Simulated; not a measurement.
# GeH2Br (quartet): correlated methods under varied settings at a displaced geometry (v1)

Aim: run GeH2Br (quartet) at one geometry under a spread of methods and options, and see what each costs and gives.

The runs use an electronic-structure code, Gaussian basis; the settings change from run to run.

26 further runs of the same task are left out: 13 that didn't finish, 13 set aside as unsound or not needed.

## 1. The geometry

The geometry is a PBE0/def2-TZVP stationary point (not a proven minimum) with its atoms shifted at random (size 0.040 Å). No spin-orbit coupling is included. The filled d shell of Ge, Br may be among the frozen orbitals whatever the setting's name suggests; the logs give the count.

4 atoms, charge 0, spin multiplicity 4.

Atoms are counted from 1 here; the program's logs count them from 0.

Bond lengths: Ge1–Br2 2.802 Å, Ge1–H3 1.508 Å, Ge1–H4 1.678 Å. Angles: Br2–Ge1–H3 155.7°, Br2–Ge1–H4 43.9°, H3–Ge1–H4 111.9°.

## 2. BCCD on UHF/6-31G*

File in.yaml:

```yaml
crystal:
  periodic: [false, false, false]
  atoms:
    - {symbol: Ge, position_ang: [0.002335, 0.459267, 0.649769]}
    - {symbol: Br, position_ang: [0.001503, 0.399616, -2.151526]}
    - {symbol: H, position_ang: [0.049481, -0.131324, 2.036676]}
    - {symbol: H, position_ang: [-0.053319, -0.727559, -0.534918]}
basis:
  gaussian: {orbitals: "6-31G*"}
magnetization: {spin_polarized: true, initial_magnetization: 3}
correlation: {method: bccd, electrons: outside_noble_gas, diis_vectors: 4}
```

Launch:

```
$ dft run in.yaml --threads 1 --pin off --events-out ev --progress --plain --max-ram 2393MiB
```

Output, shortened:

```text
Functional definition: HF
  name "HF"
  cite "Fock, Z. Phys. 61, 126 (1930) doi:10.1007/BF01340294"
  parent pbe
[...]
705 factors; integrals over basis functions are off by at most 5.3e-4 eV
[...]
mean field -126484.76195225 eV, -4648.2292672941 hartree, gradient 2.2e-6 eV, S^2 3.766397; 2 other end points of the search recorded, 0 dependent functions left out
determinant -126484.76195225 eV, -4648.2292672941 hartree, with singles and doubles -126490.14232628 eV, -4648.4269923929 hartree
determinant -126483.07414330 eV, -4648.1672414592 hartree, with singles and doubles -126488.33726016 eV, -4648.3606574364 hartree
determinant -126482.83459994 eV, -4648.1584384031 hartree, with singles and doubles -126488.09482883 eV, -4648.3517482496 hartree
28 core orbitals not correlated: weight in the atoms' cores, before any rotation towards them, 1.000 or more for the frozen orbitals, at most 0.000 for the correlated occupied ones
reference -126484.76195225 eV, -4648.2292672941 hartree; 8, 5 occupied and 38, 41 virtual orbitals, 705 factors
second order -4.53508124 eV of doubles, -0.00000000 eV of singles
cycle   1  -5.37664177 eV  change   -1.0e-1 eV  update   1.4e-2
[...]
cycle  11  -5.38251422 eV  change   -2.8e-6 eV  update   1.3e-5
Total energy: -126490.14446647 eV, -4648.4270710435 hartree
```

It took 6.5 s on 1 thread of Arm Neoverse V2, shared host.

From the report: ⟨S²⟩ of the determinant 3.766 (pure quartet: 3.75); correlation -5.3825 eV; largest double amplitude 0.04.

## 3. CCSD(T) on ROHF/def2-mTZVP

in.yaml: that of step 2 with these lines changed.

```diff
@@ -8,4 +8,5 @@
 basis:
-  gaussian: {orbitals: "6-31G*"}
-magnetization: {spin_polarized: true, initial_magnetization: 3}
-correlation: {method: bccd, electrons: outside_noble_gas, diis_vectors: 4}
+  gaussian: {orbitals: def2-mTZVP}
+magnetization: {spin_polarized: false, initial_magnetization: 3}
+correlation: {method: ccsd_t, electrons: outside_noble_gas}
+scf: {omitted_lower_state_checks: [cluster_reference]}
```

The command is unchanged.

Output, shortened:

```text
Functional definition: HF
  name "HF"
  cite "Fock, Z. Phys. 61, 126 (1930) doi:10.1007/BF01340294"
  parent pbe
[...]
731 factors; integrals over basis functions are off by at most 6.2e-4 eV
[...]
mean field -126500.70577690 eV, -4648.8151920429 hartree, gradient 4.7e-6 eV, S^2 3.750000; 1 other end points of the search recorded, 0 dependent functions left out
28 core orbitals not correlated: weight in the atoms' cores, before any rotation towards them, 1.000 or more for the frozen orbitals, at most 0.000 for the correlated occupied ones
reference -126500.70577690 eV, -4648.8151920429 hartree; 8, 5 occupied and 42, 45 virtual orbitals, 731 factors
second order -5.08551557 eV of doubles, -0.10543790 eV of singles
cycle   1  -5.74979532 eV  change   -5.6e-1 eV  update   7.1e-2
[...]
cycle  13  -6.01715997 eV  change    4.8e-6 eV  update   8.3e-6
perturbative correction -0.16957157 eV, -0.0062316404 hartree
Total energy: -126506.89250844 eV, -4649.0425502335 hartree
Checks for a lower state left out: cluster_reference
```

Run time: 4 s. Hardware: 1 thread of Arm Neoverse V2, shared host.

From the report: correlation -6.1867 eV; T1 0.026; largest double amplitude 0.04.

## 4. CCSD(T) on UHF/6-31G*

in.yaml: that of step 3 with these lines changed.

```diff
@@ -8,5 +8,5 @@
 basis:
-  gaussian: {orbitals: def2-mTZVP}
-magnetization: {spin_polarized: false, initial_magnetization: 3}
+  gaussian: {orbitals: "6-31G*"}
+magnetization: {spin_polarized: true, initial_magnetization: 3}
 correlation: {method: ccsd_t, electrons: outside_noble_gas}
-scf: {omitted_lower_state_checks: [cluster_reference]}
+scf: {lower_state_search: off}
```

Launched as before.

Output, shortened:

```text
Functional definition: HF
  name "HF"
  cite "Fock, Z. Phys. 61, 126 (1930) doi:10.1007/BF01340294"
  parent pbe
[...]
705 factors; integrals over basis functions are off by at most 5.3e-4 eV
[...]
mean field -126484.76195225 eV, -4648.2292672941 hartree, gradient 2.2e-6 eV, S^2 3.766397; 0 other end points of the search recorded, 0 dependent functions left out
28 core orbitals not correlated: weight in the atoms' cores, before any rotation towards them, 1.000 or more for the frozen orbitals, at most 0.000 for the correlated occupied ones
reference -126484.76195225 eV, -4648.2292672941 hartree; 8, 5 occupied and 38, 41 virtual orbitals, 705 factors
second order -4.53508124 eV of doubles, -0.00000000 eV of singles
cycle   1  -5.12147623 eV  change   -5.9e-1 eV  update   7.0e-2
[...]
cycle  13  -5.39141334 eV  change    7.1e-6 eV  update   7.9e-6
perturbative correction -0.13334626 eV, -0.0049003847 hartree
Total energy: -126490.28671185 eV, -4648.4322984646 hartree
Checks for a lower state left out: stability, starts, cluster_reference, orbital_swaps, neighbouring_geometries, increment
```

Wall time 2.8 s (1 thread of Arm Neoverse V2, shared host).

From the report: ⟨S²⟩ of the determinant 3.766 (pure quartet: 3.75); correlation -5.5248 eV; T1 0.021; largest double amplitude 0.04.

## 5. HF/cc-pVDZ

in.yaml: that of step 4 with these lines changed.

```diff
@@ -8,5 +8,5 @@
 basis:
-  gaussian: {orbitals: "6-31G*"}
+  gaussian: {orbitals: cc-pVDZ}
 magnetization: {spin_polarized: true, initial_magnetization: 3}
-correlation: {method: ccsd_t, electrons: outside_noble_gas}
-scf: {lower_state_search: off}
+hamiltonian: {xc: hf}
+output: {forces: true, orbitals: {seedname: orbitals}}
```

Same command.

Output, shortened:

```text
Functional definition: HF
  name "HF"
  cite "Fock, Z. Phys. 61, 126 (1930) doi:10.1007/BF01340294"
  parent pbe
[...]
731 factors; integrals over basis functions are off by at most 1.2e-3 eV
[...]
mean field -126499.50301135 eV, -4648.7709912244 hartree, gradient 1.4e-5 eV, S^2 3.767754; 0 other end points of the search recorded, 0 dependent functions left out
[...]
reference -126499.50301135 eV, -4648.7709912244 hartree; 36, 33 occupied and 28, 31 virtual orbitals, 731 factors
Total energy: -126499.50301135 eV, -4648.7709912244 hartree
Atom 0 at     0.002335     0.459267     0.649769 Å, force    -0.011731    -0.515926    -0.523891 eV/Å
Atom 1 at     0.001503     0.399616    -2.151526 Å, force    -0.014744     0.236556    -1.197160 eV/Å
Atom 2 at     0.049481    -0.131324     2.036676 Å, force    -0.012935    -0.218962     0.695145 eV/Å
Atom 3 at    -0.053319    -0.727559    -0.534918 Å, force     0.039410     0.498332     1.025906 eV/Å
Dipole moment:    -0.001427     0.026666     0.269931 e Å
```

It took 2.1 s on 1 thread of Arm Neoverse V2, shared host.

From the report: ⟨S²⟩ of the determinant 3.768 (pure quartet: 3.75).

## 6. CCSD(T) on ROHF/6-31G

in.yaml: that of step 5 with these lines changed.

```diff
@@ -8,5 +8,4 @@
 basis:
-  gaussian: {orbitals: cc-pVDZ}
-magnetization: {spin_polarized: true, initial_magnetization: 3}
-hamiltonian: {xc: hf}
-output: {forces: true, orbitals: {seedname: orbitals}}
+  gaussian: {orbitals: 6-31G}
+magnetization: {spin_polarized: false, initial_magnetization: 3}
+correlation: {method: ccsd_t, electrons: valence, diis_vectors: 4}
```

The command is unchanged.

Output, shortened:

```text
Functional definition: HF
  name "HF"
  cite "Fock, Z. Phys. 61, 126 (1930) doi:10.1007/BF01340294"
  parent pbe
[...]
579 factors; integrals over basis functions are off by at most 6.3e-4 eV
[...]
mean field -126481.69631464 eV, -4648.1166071901 hartree, gradient 6.8e-6 eV, S^2 3.750000; 3 other end points of the search recorded, 0 dependent functions left out
[...]
determinant -126481.69631464 eV, -4648.1166071901 hartree, with singles and doubles -126491.62567877 eV, -4648.4815045915 hartree
determinant -126480.03515995 eV, -4648.0555608813 hartree, with singles and doubles -126489.79762175 eV, -4648.4143247351 hartree
determinant -126479.79806802 eV, -4648.0468479134 hartree, with singles and doubles -126489.55801211 eV, -4648.4055192434 hartree
18 core orbitals not correlated: weight in the atoms' cores, before any rotation towards them, 1.000 or more for the frozen orbitals, at most 0.000 for the correlated occupied ones
reference -126481.69631464 eV, -4648.1166071901 hartree; 18, 15 occupied and 26, 29 virtual orbitals, 579 factors
second order -9.86437402 eV of doubles, -0.05278114 eV of singles
cycle   1  -9.92744839 eV  change    1.9e-3 eV  update   1.0e-3
[...]
cycle   6  -9.92790221 eV  change    1.6e-5 eV  update   1.3e-5
perturbative correction -0.10691966 eV, -0.0039292251 hartree
Total energy: -126491.73113652 eV, -4648.4853800922 hartree
```

Run time: 11 s. Hardware: 1 thread of Arm Neoverse V2, shared host.

From the report: correlation -10.0348 eV; T1 0.014; largest double amplitude 0.05.

## 7. MP2 on ROHF/cc-pVDZ

in.yaml: that of step 6 with these lines changed.

```diff
@@ -8,4 +8,6 @@
 basis:
-  gaussian: {orbitals: 6-31G}
+  gaussian: {orbitals: cc-pVDZ}
 magnetization: {spin_polarized: false, initial_magnetization: 3}
-correlation: {method: ccsd_t, electrons: valence, diis_vectors: 4}
+correlation: {method: mp2, electrons: outside_noble_gas}
+scf: {lower_state_search: off}
+output: {forces: true}
```

The command is unchanged.

Output, shortened:

```text
Functional definition: HF
  name "HF"
  cite "Fock, Z. Phys. 61, 126 (1930) doi:10.1007/BF01340294"
  parent pbe
[...]
731 factors; integrals over basis functions are off by at most 1.2e-3 eV
[...]
mean field -126499.31645209 eV, -4648.7641352981 hartree, gradient 2.6e-6 eV, S^2 3.750000; 0 other end points of the search recorded, 0 dependent functions left out
28 core orbitals not correlated: weight in the atoms' cores, before any rotation towards them, 1.000 or more for the frozen orbitals, at most 0.000 for the correlated occupied ones
reference -126499.31645209 eV, -4648.7641352981 hartree; 8, 5 occupied and 28, 31 virtual orbitals, 731 factors
second order -5.01955368 eV of doubles, -0.10810290 eV of singles
[...]
Total energy: -126504.44410867 eV, -4648.9525732017 hartree
Atom 0 at     0.002335     0.459267     0.649769 Å, force     0.001126    -0.024850    -0.810345 eV/Å
Atom 1 at     0.001503     0.399616    -2.151526 Å, force    -0.029302    -0.048204    -0.279134 eV/Å
Atom 2 at     0.049481    -0.131324     2.036676 Å, force    -0.010007    -0.327159     0.810989 eV/Å
Atom 3 at    -0.053319    -0.727559    -0.534918 Å, force     0.038183     0.400213     0.278489 eV/Å
Dipole moment:    -0.002076    -0.014841     0.290298 e Å
Checks for a lower state left out: starts, cluster_reference, orbital_swaps, neighbouring_geometries, increment
```

It took 3.4 s on 1 thread of Arm Neoverse V2, shared host.

## 8. CCSD on UHF/cc-pVDZ

in.yaml: that of step 7 with these lines changed.

```diff
@@ -9,5 +9,4 @@
   gaussian: {orbitals: cc-pVDZ}
-magnetization: {spin_polarized: false, initial_magnetization: 3}
-correlation: {method: mp2, electrons: outside_noble_gas}
-scf: {lower_state_search: off}
-output: {forces: true}
+magnetization: {spin_polarized: true, initial_magnetization: 3}
+correlation: {method: ccsd, electrons: outside_noble_gas, diis_vectors: 1}
+accuracy: high
```

Same command.

Output, shortened:

```text
Functional definition: HF
  name "HF"
  cite "Fock, Z. Phys. 61, 126 (1930) doi:10.1007/BF01340294"
  parent pbe
[...]
1294 factors; integrals over basis functions are off by at most 4.6e-9 eV
[...]
mean field -126499.50314979 eV, -4648.7709963121 hartree, gradient 5.4e-8 eV, S^2 3.767754; 2 other end points of the search recorded, 0 dependent functions left out
determinant -126499.50314979 eV, -4648.7709963121 hartree, with singles and doubles -126505.30415665 eV, -4648.9841793819 hartree
determinant -126497.77357994 eV, -4648.7074357923 hartree, with singles and doubles -126503.47581846 eV, -4648.9169891927 hartree
determinant -126497.53173790 eV, -4648.6985482612 hartree, with singles and doubles -126503.22294466 eV, -4648.9076962521 hartree
28 core orbitals not correlated: weight in the atoms' cores, before any rotation towards them, 0.999 or more for the frozen orbitals, at most 0.000 for the correlated occupied ones
reference -126499.50314979 eV, -4648.7709963121 hartree; 8, 5 occupied and 28, 31 virtual orbitals, 1294 factors
second order -4.92676796 eV of doubles, -0.00000000 eV of singles
cycle   1  -5.80109540 eV  change   -8.9e-5 eV  update   1.1e-3
[...]
cycle  41  -5.80157607 eV  change   3.4e-10 eV  update  7.3e-10
Total energy: -126505.30472587 eV, -4648.9842003003 hartree
```

Run time: 11 s. Hardware: 1 thread of Arm Neoverse V2, shared host.

From the report: ⟨S²⟩ of the determinant 3.768 (pure quartet: 3.75); correlation -5.8016 eV; T1 0.019; largest double amplitude 0.04.

## 9. CCSD(T) on ROHF/def2-mTZVP

in.yaml: that of step 8 with these lines changed.

```diff
@@ -8,5 +8,4 @@
 basis:
-  gaussian: {orbitals: cc-pVDZ}
-magnetization: {spin_polarized: true, initial_magnetization: 3}
-correlation: {method: ccsd, electrons: outside_noble_gas, diis_vectors: 1}
-accuracy: high
+  gaussian: {orbitals: def2-mTZVP}
+magnetization: {spin_polarized: false, initial_magnetization: 3}
+correlation: {method: ccsd_t, electrons: outside_noble_gas}
```

Same command.

Output, shortened:

```text
Functional definition: HF
  name "HF"
  cite "Fock, Z. Phys. 61, 126 (1930) doi:10.1007/BF01340294"
  parent pbe
[...]
731 factors; integrals over basis functions are off by at most 6.2e-4 eV
[...]
mean field -126500.70577690 eV, -4648.8151920429 hartree, gradient 4.7e-6 eV, S^2 3.750000; 3 other end points of the search recorded, 0 dependent functions left out
[...]
determinant -126500.70577690 eV, -4648.8151920429 hartree, with singles and doubles -126506.71559028 eV, -4649.0360486110 hartree
determinant -126499.02620286 eV, -4648.7534688354 hartree, with singles and doubles -126504.89197636 eV, -4648.9690320359 hartree
determinant -126498.78713638 eV, -4648.7446833044 hartree, with singles and doubles -126504.64919433 eV, -4648.9601099606 hartree
28 core orbitals not correlated: weight in the atoms' cores, before any rotation towards them, 1.000 or more for the frozen orbitals, at most 0.000 for the correlated occupied ones
reference -126500.70577690 eV, -4648.8151920429 hartree; 8, 5 occupied and 42, 45 virtual orbitals, 731 factors
second order -5.08551557 eV of doubles, -0.10543790 eV of singles
cycle   1  -5.99943370 eV  change   -2.9e-1 eV  update   1.5e-2
[...]
cycle  10  -6.01715243 eV  change   -1.9e-6 eV  update   1.2e-5
perturbative correction -0.16957105 eV, -0.0062316212 hartree
Total energy: -126506.89250038 eV, -4649.0425499376 hartree
```

It took 9.5 s on 1 thread of Arm Neoverse V2, shared host.

From the report: correlation -6.1867 eV; T1 0.026; largest double amplitude 0.04.

## 10. CCSD(T)/cc-pVDZ

in.yaml: that of step 9 with these lines changed.

```diff
@@ -8,4 +8,7 @@
 basis:
-  gaussian: {orbitals: def2-mTZVP}
+  gaussian: {orbitals: cc-pVDZ}
 magnetization: {spin_polarized: false, initial_magnetization: 3}
-correlation: {method: ccsd_t, electrons: outside_noble_gas}
+hamiltonian: {xc: {name: B3LYP}}
+correlation: {method: ccsd_t, electrons: valence}
+accuracy: high
+output: {forces: true}
```

The command is unchanged.

Output, shortened:

```text
Functional definition: B3LYP
  name "B3LYP"
  cite "Stephens, Devlin, Chabalowski & Frisch, J. Phys. Chem. 98, 11623 (1994) doi:10.1021/j100096a001"
  cite "Becke, Phys. Rev. A 38, 3098 (1988) doi:10.1103/PhysRevA.38.3098"
  cite "Lee, Yang & Parr, Phys. Rev. B 37, 785 (1988) doi:10.1103/PhysRevB.37.785"
  cite "Vosko, Wilk & Nusair, Can. J. Phys. 58, 1200 (1980) doi:10.1139/p80-159"
[...]
1294 factors; integrals over basis functions are off by at most 4.6e-9 eV
[...]
mean field -126593.84921209 eV, -4652.2381501515 hartree, gradient 5.0e-8 eV, S^2 3.750000; 0 other end points of the search recorded, 0 dependent functions left out
[...]
18 core orbitals not correlated: weight in the atoms' cores, before any rotation towards them, 1.000 or more for the frozen orbitals, at most 0.000 for the correlated occupied ones
reference -126498.57867181 eV, -4648.7370223727 hartree; 18, 15 occupied and 28, 31 virtual orbitals, 1294 factors
second order -6.38638857 eV of doubles, -0.59602785 eV of singles
cycle   1  -7.19192217 eV  change   -2.1e-1 eV  update   6.7e-2
[...]
cycle  27  -7.43529881 eV  change   -1.2e-9 eV  update   3.4e-9
perturbative correction -0.20341611 eV, -0.0074754042 hartree
[...]
Total energy: -126506.21738672 eV, -4649.0177399682 hartree
Atom 0 at     0.002335     0.459267     0.649769 Å, force    -0.004102    -0.040061    -0.869043 eV/Å
Atom 1 at     0.001503     0.399616    -2.151526 Å, force    -0.024400     0.036574    -0.445477 eV/Å
Atom 2 at     0.049481    -0.131324     2.036676 Å, force    -0.006007    -0.347558     0.894226 eV/Å
Atom 3 at    -0.053319    -0.727559    -0.534918 Å, force     0.034509     0.351045     0.420294 eV/Å
Dipole moment:    -0.001258    -0.013623     0.225282 e Å
```

Run time: 84 s. Hardware: 1 thread of Arm Neoverse V2, shared host; peak memory 0.49 GiB.

From the report: correlation -7.6387 eV; T1 0.019; largest double amplitude 0.05. The orbitals are Kohn-Sham ones, so correlation energy and T1 don't compare with those on Hartree-Fock orbitals.

## 11. All runs side by side

Where basis and cores are those of an earlier UCCSDT(Q)/cc-pVDZ run (-126505.4774 eV), and the state is the same kind, the miss against it is given.

| level | correlated | functions | energy (eV) | from UCCSDT(Q) (meV) | time |
| --- | --- | --- | --- | --- | --- |
| BCCD on UHF/6-31G* | outside noble gas | 74 | -126490.1445 |  | 6.5 s |
| CCSD(T) on ROHF/def2-mTZVP | outside noble gas | 78 | -126506.8925 |  | 4 s |
| CCSD(T) on UHF/6-31G* | outside noble gas | 74 | -126490.2867 |  | 2.8 s |
| HF/cc-pVDZ |  | 64 | -126499.5030 | 5974.4 | 2.1 s |
| CCSD(T) on ROHF/6-31G | valence | 62 | -126491.7311 |  | 11 s |
| MP2 on ROHF/cc-pVDZ | outside noble gas | 64 | -126504.4441 | 1033.3 | 3.4 s |
| CCSD on UHF/cc-pVDZ | outside noble gas | 64 | -126505.3047 | 172.7 | 11 s |
| CCSD(T) on ROHF/def2-mTZVP | outside noble gas | 78 | -126506.8925 |  | 9.5 s |
| CCSD(T)/cc-pVDZ (on B3LYP orbitals) | valence | 64 | -126506.2174 |  | 84 s |

## 12. Results

```
quantity                                      value
    runs                                          9
quickest                          HF/cc-pVDZ, 2.1 s
 slowest  CCSD(T)/cc-pVDZ (on B3LYP orbitals), 84 s
```

**Reading.** Total energies in different bases, with other cores or another treatment of relativity can't be set against each other. CCSD(T)/cc-pVDZ (on B3LYP orbitals) took 39 times as long as HF/cc-pVDZ; the jobs differ in more than the method. Among the correlated runs with a miss given, it spans +173 to +1033 meV. Hartree-Fock, CASSCF and CASCI lack dynamic correlation by design.
